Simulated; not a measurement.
# Bi2Pd: response to strain

Aim: deform Bi2Pd (zz strain of +2 %) and compute stress, forces and field gradients with LAPW, PAW and all-electron datasets made for the crystal.

Computed with an electronic-structure code (DFT PBEsol, scalar-relativistic, unless a step's input says otherwise).

## Step 1: The starting structure

It takes space group I4/mmm (No. 139, tetragonal). Conventional cell: a = 3.362 Å, b = 3.362 Å, c = 12.983 Å, α = 90.00°, β = 90.00°, γ = 90.00°. Around Bi (site symmetry 4mm) lie 4 Pd at 2.97 Å and 4 Bi at 3.36 Å. Pd (site symmetry 4/mmm) is surrounded by 8 Bi at 2.97 Å and 4 Pd at 3.36 Å.

Coordinates:

```
Bi Pd
1.0
    -1.68100    1.68100    6.49150
     1.68100   -1.68100    6.49150
     1.68100    1.68100   -6.49150
Bi Pd
2 1
Direct
  0.36300 0.36300 0.00000
  0.63700 0.63700 0.00000
  0.00000 0.00000 0.00000
```

Atoms are numbered in the order of the input: Bi1, Bi2, Pd3.

## Step 2: The deformed structure

Space group I4/mmm before, I4/mmm after.

## Step 3: All-electron LAPW

Input file input.yaml:

```yaml
crystal:
  lattice:
    - [-1.681, 1.681, 6.62133]
    - [1.681, -1.681, 6.62133]
    - [1.681, 1.681, -6.62133]
  atoms:
    - { symbol: Bi, position: [0.363, 0.363, 0.0] }
    - { symbol: Bi, position: [0.637, 0.637, 0.0] }
    - { symbol: Pd, position: [0.0, 0.0, 0.0] }
kpoints:
  mp_grid: { grid: [15, 15, 15] }
  band_path:
    path:
      - [0.0, 0.0, 0.0]
      - [0.0, 0.0, 0.5]
      - [0.25, 0.25, 0.25]
      - [0.0, 0.5, 0.0]
      - [0.0, 0.0, 0.0]
      - [0.5, 0.5, -0.5]
      - [0.2661133177, 0.7338866823, -0.2661133177]
      - [-0.2661133177, 0.2661133177, 0.2661133177]
      - [0.0, 0.0, 0.0]
    npoints: 5
scf:
  occupations: { method: fermi_dirac, width: 0.08 }
hamiltonian:
  xc: pbesol
  pseudopotentials: { kind: all_electron, lapw: { basis_error: 0.001 } }
output:
  forces: true
  stress: true
  eigenvalues: true
```

Run with:

```bash
$ dft run input.yaml --threads 1 --pin off --max-ram 4096MiB --backend cpu --events-out ev --progress --plain --runs-dir out
```

Standard output:

```text
LAPW: plane waves up to 7.670 Å⁻¹, error target 1.0e-3 eV per atom; small_component_spin mean_spin; Pd in spheres of 1.486 Å, 18 of its electrons in bands, Dirac shells []; Bi in spheres of 1.505 Å, 37 of its electrons in bands, Dirac shells []
Engine: dft
Pseudopotentials: kind: all_electron
Pseudopotential: Bi, LAPW, valence charge 37, Koelling and Harmon's equation, gaussian nucleus
Pseudopotential: Pd, LAPW, valence charge 18, Koelling and Harmon's equation, gaussian nucleus
Functional definition: PBEsol
  exchange = pbesol_x
  correlation = pbesol_c
Crystal: 3 atoms, lattice volume = 74.841 Å³
Basis set: ecut = 224.1309193839502 eV, 569 PW (Γ), FFT grids on a1+a3, a2+a3, a3, exchange–correlation at level 2
Bands: 56, of which v1, the nominal top of the filled ones, is band 46 counted from 1 (45 counted from 0)
Symmetry: 16 space group operations
Space group: I4/mmm (ITA 139), of the structure as read, at distance tolerance 4.2e-5 Å
k-points: 288 of 3375
Non-local potential: Bi, projectors of the file, none
Non-local potential: Pd, projectors of the file, none
Initial density: superposition of atomic densities (chi_scale 0.1, normalization cell, long waves kept (reshape's long-wave potential 0.06 eV rms))
Initial wavefunctions: plane waves of lowest kinetic energy (no species holds an atomic orbital)
Functional: x = pbesol(κ = 0.804, μ = 0.12345679012345678), c = pbesol(β = 0.046)
iter 1 solved again at ethr=5.10e-3 eV; its pass at ethr=1.00e-1 eV (dr2=4.69e0 eV) is discarded
SCF iter   1: F=—  HF=-1308346.167992 eV  |F-HF|=—  |Δ(HF+E_count)|=         —  Δρ=4.66e-2  dr2=4.69e0  ethr=5.10e-3  ⟨swp⟩=2.0  Hψ=98841  notcnv=0
preconditioner: auto → LDOS  [metal: Δε(μ)=0.007 eV  Ē_g=19.765 eV  σ=0.080 eV  W_gap=0.02  n_scr=32 (ndim 8)  ℏωp=27.1 eV  f_vac=0.023  D(μ)=1.87/eV (n_scr^D=12)  β→1.0]
iter 2 solved again at ethr=5.09e-4 eV; its pass at ethr=5.10e-3 eV (dr2=4.68e-1 eV) is discarded
SCF iter   2: F=—  HF=-1308345.231773 eV  |F-HF|=—  |Δ(HF+E_count)|=   9.36e-1  Δρ=1.29e-2  dr2=4.68e-1  ethr=5.09e-4  ⟨swp⟩=2.0  Hψ=79566  notcnv=0
SCF iter   3: F=—  HF=-1308344.152649 eV  |F-HF|=—  |Δ(HF+E_count)|=    1.08e0  Δρ=6.16e-3  dr2=1.35e-1  ethr=5.08e-4  ⟨swp⟩=3.0  Hψ=52784  notcnv=0
SCF iter   4: F=—  HF=-1308344.113051 eV  |F-HF|=—  |Δ(HF+E_count)|=         —  Δρ=1.47e-3  dr2=4.17e-3  ethr=1.47e-4  ⟨swp⟩=2.0  Hψ=49185  notcnv=0
the basis was enlarged: its passes take 424.7 KiB over the memory plan, 1 of 1 planned eigensolver slots
SCF iter   5: F=—  HF=-1308344.111190 eV  |F-HF|=—  |Δ(HF+E_count)|=   1.86e-3  Δρ=5.91e-4  dr2=1.86e-4  ethr=4.53e-6  ⟨swp⟩=2.0  Hψ=47376  notcnv=0
SCF iter   6: F=—  HF=-1308344.111345 eV  |F-HF|=—  |Δ(HF+E_count)|=   1.55e-4  Δρ=1.38e-4  dr2=2.04e-5  ethr=2.02e-7  ⟨swp⟩=2.1  Hψ=47423  notcnv=0
SCF iter   7: F=—  HF=-1308344.111347 eV  |F-HF|=—  |Δ(HF+E_count)|=   1.15e-6  Δρ=3.52e-5  dr2=1.94e-6  ethr=2.22e-8  ⟨swp⟩=2.0  Hψ=47378  notcnv=0
SCF iter   8: F=—  HF=-1308344.111345 eV  |F-HF|=—  |Δ(HF+E_count)|=   1.28e-6  Δρ=1.42e-5  dr2=2.70e-7  ethr=2.11e-9  ⟨swp⟩=2.0  Hψ=47378  notcnv=0
SCF iter   9: F=-1308344.111345 eV  HF=-1308344.111345 eV  |F-HF|=4.66e-9  |Δ(HF+E_count)|=  2.33e-10  Δρ=3.30e-6  dr2=5.98e-9  ethr=2.94e-10  ⟨swp⟩=2.0  Hψ=47378  notcnv=0
SCF 1 converged in 9 iterations: F = -1308344.111345 eV  dr2 = 5.98e-9
NSCF: frozen V_eff on 41 k-points
SCF converged after 9 iterations
Free energy (F): -1308344.111345 eV
Harris-Foulkes:  -1308344.111345 eV  (|F-HF|=4.66e-9)
Internal energy: -1308344.084408 eV  (E = F + TS)
E sigma→0 (E₀):  -1308344.097877 eV
Entropy (-TS):   -0.026937 eV (-8.979 meV/atom)
Fermi energy:    17.612846 eV
--- Per-component energies (eV) ---
  E_band       = -5276.618820
  E_kinetic    = 1498788.922117
  E_xc         = -25156.062078
  E_electrostatic = -2781976.944447  (all electrons and nuclei)
  E_smearing   = -0.026937  (= −TS)
  E_closure    = 0.000000  (closes the sum)
  E_atoms      = -1308330.411021  (free atoms, spherical and without spin; not in F)
  Σ components = -1308344.111345   (vs F -1308344.111345, Δ=0.00e0)
  Basis errors (estimates in eV, not in F): energy 3.3e-4 per atom: plane waves 2.9e-4 (1.5e-4 summed), levels above the bands 8.0e-55, relativity 2.0e-8, radial functions 3.8e-5, core shells 6.6e-7; eigenvalues (radial functions only) 1.5e-6; not estimated: angular momenta, meshes, grids; target (lapw.basis_error) 1.0e-3; muffin-tin radii Pd 1.486 Å, Bi 1.505 Å
--- Forces (eV/Å), atoms counted from 1 ---
  atom   1  Bi    -0.00000000     0.00000000     0.25755791
  atom   2  Bi    -0.00000000     0.00000000    -0.25755791
  atom   3  Pd    -0.00000000     0.00000000    -0.00000000
  max |Σ_I F_I| component: 5.55e-17 eV/Å
--- Stress (GPa, compression-positive) ---
       -2.372026       0.000000      -0.000000
        0.000000      -2.372026      -0.000000
       -0.000000      -0.000000      -3.435255
  P = ⅓ Tr σ = -2.7264 GPa (-27.264 kbar)
--- Band table (eV; the first three rows and the last of 288) ---
  k-point 0: bands = ["-135.8055", "-135.8055", "-130.9559", "-130.9559", "-130.9558", "-130.9558", "-130.9558", "-130.9558", "-130.9558", "-130.9558", "-130.9557", "-130.9557", "-130.9557", "-130.9557", "-130.9557", "-130.9557", "-74.0094", "-74.0090", "-74.0077", "-74.0077", "-74.0077", "-74.0077", "-66.8719", "-32.6608", "-32.6339", "-32.6339", "-5.5717", "-5.5637", "-5.4797", "-5.4337", "-5.3722", "-5.3722", "-5.3530", "-5.3530", "-5.3330", "-5.3237", "4.1692", "5.8978", "11.4677", "13.8608", "14.5897", "14.5897", "14.8598", "15.1990", "19.0356", "20.1891", "20.1891", "20.8171", "20.8171", "21.9947", "23.6618", "24.5585", "26.1280", "26.4843", "28.6620", "29.0624"]
  k-point 1: bands = ["-135.8055", "-135.8055", "-130.9559", "-130.9559", "-130.9558", "-130.9558", "-130.9558", "-130.9558", "-130.9558", "-130.9558", "-130.9557", "-130.9557", "-130.9557", "-130.9557", "-130.9557", "-130.9557", "-74.0094", "-74.0090", "-74.0078", "-74.0078", "-74.0077", "-74.0077", "-66.8718", "-32.6606", "-32.6348", "-32.6347", "-5.5582", "-5.5505", "-5.4745", "-5.4281", "-5.3753", "-5.3726", "-5.3589", "-5.3554", "-5.3379", "-5.3295", "4.2799", "5.9757", "11.6031", "13.8905", "14.5260", "14.6165", "14.8654", "15.1217", "18.6984", "19.3123", "19.8196", "20.2403", "20.5403", "22.9393", "24.5790", "25.3482", "26.3107", "26.9712", "28.2717", "28.3035"]
  k-point 2: bands = ["-135.8055", "-135.8055", "-130.9559", "-130.9559", "-130.9558", "-130.9558", "-130.9558", "-130.9558", "-130.9558", "-130.9558", "-130.9557", "-130.9557", "-130.9557", "-130.9557", "-130.9557", "-130.9557", "-74.0094", "-74.0090", "-74.0080", "-74.0080", "-74.0079", "-74.0079", "-66.8716", "-32.6601", "-32.6373", "-32.6372", "-5.5195", "-5.5128", "-5.4601", "-5.4131", "-5.3843", "-5.3747", "-5.3737", "-5.3622", "-5.3521", "-5.3456", "4.6068", "6.2065", "11.9913", "13.9767", "14.3338", "14.7027", "14.8598", "14.8988", "17.7346", "18.1915", "18.9678", "19.2040", "20.5263", "24.0776", "26.2324", "26.2706", "26.9906", "27.1746", "27.3590", "27.6717"]
  k-point 287: bands = ["-135.8055", "-135.8055", "-130.9559", "-130.9559", "-130.9558", "-130.9558", "-130.9558", "-130.9558", "-130.9558", "-130.9558", "-130.9557", "-130.9557", "-130.9557", "-130.9557", "-130.9557", "-130.9557", "-74.0092", "-74.0092", "-74.0078", "-74.0077", "-74.0077", "-74.0076", "-66.8718", "-32.6607", "-32.6348", "-32.6338", "-5.5686", "-5.5537", "-5.4827", "-5.4244", "-5.3873", "-5.3839", "-5.3439", "-5.3417", "-5.3327", "-5.3286", "4.8589", "4.9693", "13.2622", "13.8740", "14.3480", "14.6357", "15.0703", "15.1600", "15.8157", "18.8649", "19.4038", "21.3909", "22.2518", "23.9480", "24.9062", "25.2802", "25.3420", "26.5966", "27.3653", "27.4326"]
```

It took 72 s on 1 thread of AMD EPYC 9R45 (Zen 5), shared host; peak memory 1.9 GiB.

In short: pressure -2.73 GPa; no gap; largest force 0.258 eV/Å.

## Step 4: Frozen-core PAW

Input file input.yaml:

```yaml
crystal:
  lattice:
    - [-1.681, 1.681, 6.62133]
    - [1.681, -1.681, 6.62133]
    - [1.681, 1.681, -6.62133]
  atoms:
    - { symbol: Bi, position: [0.363, 0.363, 0.0] }
    - { symbol: Bi, position: [0.637, 0.637, 0.0] }
    - { symbol: Pd, position: [0.0, 0.0, 0.0] }
kpoints:
  mp_grid: { grid: [15, 15, 15] }
scf:
  occupations: { method: fermi_dirac, width: 0.08 }
hamiltonian:
  xc: pbesol
  pseudopotentials: { kind: paw }
output:
  forces: true
  stress: true
  eigenvalues: true
  efg: { contact_densities: true }
```

Run with:

```bash
$ dft run input.yaml --threads 1 --pin off --max-ram 4096MiB --backend cpu --events-out ev --progress --plain --runs-dir out
```

Standard output:

```text
basis.fft_grid_basis auto: the FFT boxes are laid along the combinations [[1, 0, 1], [0, 1, 1], [0, 0, 1]] of the cell's own vectors, 3.362, 3.362 and 7.035 Å long. The dense box has 24×24×48 points. Along the cell's own vectors, as sized, it would have 48×48×48, 4.00 times as many. Of the 16 symmetry operations that the crystal satisfies within crystal.symmetry.tolerance (time reversal apart; of a slab, those that keep its plane) the dense box along the cell's own vectors carries 16, and the one as laid loses 12 of those. basis.fft_grid_basis: typed keeps the cell's own vectors: state it where this run's energies or levels are differenced outside the engine with another run's, or held beside a run that keeps those vectors.
Pd, Bi: output.efg is read without spin–orbit coupling, which moves field gradients at and beside such atoms by some per cent and up to a factor of two; PAW files take it under magnetization.noncollinear and magnetization.spin_orbit
Engine: dft
Pseudopotentials: kind: paw
Pseudopotential: Bi, paw, valence charge 15, recommended cutoff 420 eV (normal)
Pseudopotential: Pd, paw, valence charge 18, recommended cutoff 420 eV (normal)
Functional definition: PBEsol
  exchange = pbesol_x
  correlation = pbesol_c
Crystal: 3 atoms, lattice volume = 74.841 Å³
Basis set: ecut = 420 eV, 1459 PW (Γ), FFT grids on a1+a3, a2+a3, a3, exchange–correlation on 48×48×96 points (8 copies of the dense FFT grid, shifted against one another)
Bands: 29, of which v1, the nominal top of the filled ones, is band 24 counted from 1 (23 counted from 0)
Symmetry: 16 space group operations
Space group: I4/mmm (ITA 139), of the structure as read, at distance tolerance 4.2e-5 Å
k-points: 288 of 3375
Non-local potential: Bi, projectors of the file, l = 0: 2, l = 1: 2, l = 2: 2, l = 3: 2
Non-local potential: Pd, projectors of the file, l = 0: 2, l = 1: 2, l = 2: 2, l = 3: 1
PAW form: soft (Blöchl's): semilocal exchange-correlation on the pseudo side does not see the compensation charge
PAW frozen core: Bi, regenerated for the run's functional, and the local potential with it (the file was generated under x = pbe(κ = 0.804, μ = 0.2195149727645171), c = pbe(β = 0.06672455060314922))
PAW frozen core: Pd, regenerated for the run's functional, and the local potential with it (the file was generated under x = pbe(κ = 0.804, μ = 0.2195149727645171), c = pbe(β = 0.06672455060314922))
PAW one-centre angular grid: Bi, 590 points (default); XC on 64 Gauss nodes
PAW one-centre angular grid: Pd, 590 points (default); XC on 64 Gauss nodes
Initial density: superposition of atomic densities (neutral atoms: chi_scale 0, normalization atom), corrected by the library's trained network
Initial wavefunctions: pseudopotential atomic-orbital guess
Functional: x = pbesol(κ = 0.804, μ = 0.12345679012345678), c = pbesol(β = 0.046)
SCF iter   1: F=—  HF=-31391.353494 eV  |F-HF|=—  |Δ(HF+E_count)|=         —  Δρ=7.76e-3  dr2=6.74e-2  ethr=1.77e-3  ⟨swp⟩=6.5  Hψ=34403  notcnv=0
preconditioner: auto → Kerker (q_TF=auto, 2.534 Å⁻¹)  [metal: Δε(μ)=0.015 eV  Ē_g=17.121 eV  σ=0.080 eV  W_gap=0.05  n_scr=20 (ndim 8)  ℏωp=27.1 eV  f_vac=0.000  D(μ)=1.30/eV (n_scr^D=2)]
SCF iter   2: F=—  HF=-31391.346299 eV  |F-HF|=—  |Δ(HF+E_count)|=   7.20e-3  Δρ=2.89e-3  dr2=1.17e-2  ethr=1.40e-4  ⟨swp⟩=1.1  Hψ=10687  notcnv=0
SCF iter   3: F=—  HF=-31391.344839 eV  |F-HF|=—  |Δ(HF+E_count)|=   1.46e-3  Δρ=7.09e-4  dr2=1.06e-3  ethr=2.45e-5  ⟨swp⟩=1.8  Hψ=8837  notcnv=0
SCF iter   4: F=—  HF=-31391.344677 eV  |F-HF|=—  |Δ(HF+E_count)|=   1.62e-4  Δρ=1.53e-4  dr2=5.83e-5  ethr=2.20e-6  ⟨swp⟩=2.0  Hψ=9595  notcnv=0
SCF iter   5: F=—  HF=-31391.344666 eV  |F-HF|=—  |Δ(HF+E_count)|=   1.10e-5  Δρ=4.25e-5  dr2=4.06e-6  ethr=1.21e-7  ⟨swp⟩=2.0  Hψ=10795  notcnv=0
SCF iter   6: F=—  HF=-31391.344666 eV  |F-HF|=—  |Δ(HF+E_count)|=   4.16e-7  Δρ=9.71e-6  dr2=1.61e-7  ethr=8.45e-9  ⟨swp⟩=2.0  Hψ=10052  notcnv=0
SCF iter   7: F=-31391.344666 eV  HF=-31391.344666 eV  |F-HF|=6.98e-9  |Δ(HF+E_count)|=   1.84e-8  Δρ=3.22e-6  dr2=1.41e-8  ethr=2.08e-10  ⟨swp⟩=6.5  Hψ=38538  notcnv=0
SCF 1 converged in 7 iterations: F = -31391.344666 eV  dr2 = 1.41e-8
SCF converged after 7 iterations
Free energy (F): -31391.344666 eV
Harris-Foulkes:  -31391.344666 eV  (|F-HF|=6.98e-9)
Internal energy: -31391.317729 eV  (E = F + TS)
E sigma→0 (E₀):  -31391.331197 eV
Entropy (-TS):   -0.026936 eV (-8.979 meV/atom)
Fermi energy:    13.853505 eV
--- Per-component energies (eV) ---
  E_band       = -358.886326
  E_kinetic    = 1119.822030
  E_local      = -5548.293063  (includes V_loc(G=0)·N_el)
  E_nonlocal   = 1344.759315
  E_hartree    = 2065.404652
  E_xc         = -468.594033
  E_vxc        = -499.914279  (∫ρ·V_xc dr)
  E_paw        = -24705.116327  (= ΣΔE_a)
  E_vpaw       = -906.071745  (= ΣTr[D̂ρ^β])
  E_aug_tail   = -0.000737  (compensation charges beyond the density's cutoff)
  E_ewald      = -5199.781594
  E_core_change = 0.482029  (= ΣΔE_core)
  E_smearing   = -0.026936  (= −TS)
  E_closure    = -0.000000  (closes the sum)
  Σ components = -31391.344666   (vs F -31391.344666, Δ=0.00e0)
--- Forces (eV/Å), atoms counted from 1 ---
  atom   1  Bi     0.00000000     0.00000000     0.25674640
  atom   2  Bi     0.00000000     0.00000000    -0.25674640
  atom   3  Pd     0.00000000     0.00000000     0.00000000
  max |Σ_I F_I| component: 3.47e-18 eV/Å
--- Stress (GPa, compression-positive) ---
       -2.382966       0.000000      -0.000000
        0.000000      -2.382966       0.000000
        0.000000      -0.000000      -3.445947
  P = ⅓ Tr σ = -2.7373 GPa (-27.373 kbar)
--- PAW observables at the nuclei: V_zz in 10²¹ V/m², potentials from the cell's mean, atoms counted from 1 ---
  atom   1  Bi V_zz =    +2.908664   η = 0.0000   by run symmetry: allowed
            electrostatic potential = -17834.732225 V   contact ρ = 17883957.294152 e/Å³
  atom   2  Bi V_zz =    +2.908664   η = 0.0000   by run symmetry: allowed
            electrostatic potential = -17834.732225 V   contact ρ = 17883957.294152 e/Å³
  atom   3  Pd V_zz =    -0.879382   η = 0.0000   by run symmetry: allowed
            electrostatic potential = -7251.262068 V   contact ρ = 864324.795028 e/Å³
--- Band table (eV; the first three rows and the last of 288) ---
  k-point 0: bands = ["-70.6407", "-36.4265", "-36.3987", "-36.3987", "-9.3243", "-9.3164", "-9.2324", "-9.1864", "-9.1246", "-9.1246", "-9.1055", "-9.1055", "-9.0854", "-9.0761", "0.4084", "2.1373", "7.7094", "10.1037", "10.8312", "10.8312", "11.1013", "11.4405", "15.2773", "16.4301", "16.4301", "17.0585", "17.0585", "18.2312", "19.9022"]
  k-point 1: bands = ["-70.6406", "-36.4263", "-36.3996", "-36.3996", "-9.3108", "-9.3031", "-9.2272", "-9.1808", "-9.1278", "-9.1250", "-9.1113", "-9.1079", "-9.0902", "-9.0819", "0.5192", "2.2153", "7.8448", "10.1333", "10.7675", "10.8580", "11.1069", "11.3632", "14.9401", "15.5529", "16.0605", "16.4813", "16.7812", "19.1763", "20.8200"]
  k-point 2: bands = ["-70.6404", "-36.4258", "-36.4021", "-36.4020", "-9.2721", "-9.2653", "-9.2128", "-9.1657", "-9.1368", "-9.1272", "-9.1262", "-9.1146", "-9.1044", "-9.0980", "0.8461", "2.4463", "8.2330", "10.2194", "10.5754", "10.9441", "11.1014", "11.1403", "13.9759", "14.4322", "15.2086", "15.4447", "16.7670", "20.3153", "22.4740"]
  k-point 287: bands = ["-70.6406", "-36.4264", "-36.3997", "-36.3986", "-9.3212", "-9.3064", "-9.2354", "-9.1770", "-9.1398", "-9.1365", "-9.0963", "-9.0941", "-9.0851", "-9.0809", "1.0989", "1.2081", "9.5044", "10.1168", "10.5893", "10.8772", "11.3110", "11.4015", "12.0575", "15.1058", "15.6449", "17.6321", "18.4933", "20.1858", "21.1459"]
```

Run time: 9.2 s. Hardware: 1 thread of AMD EPYC 9R45 (Zen 5), shared host; peak memory 0.79 GiB.

Read from it: pressure -2.74 GPa; no gap; largest force 0.257 eV/Å; Vzz Bi1 2.91 (η = 0.00), Pd3 -0.88 (η = 0.00) (10²¹ V/m²).

(Part 1 of 2 ends here.)
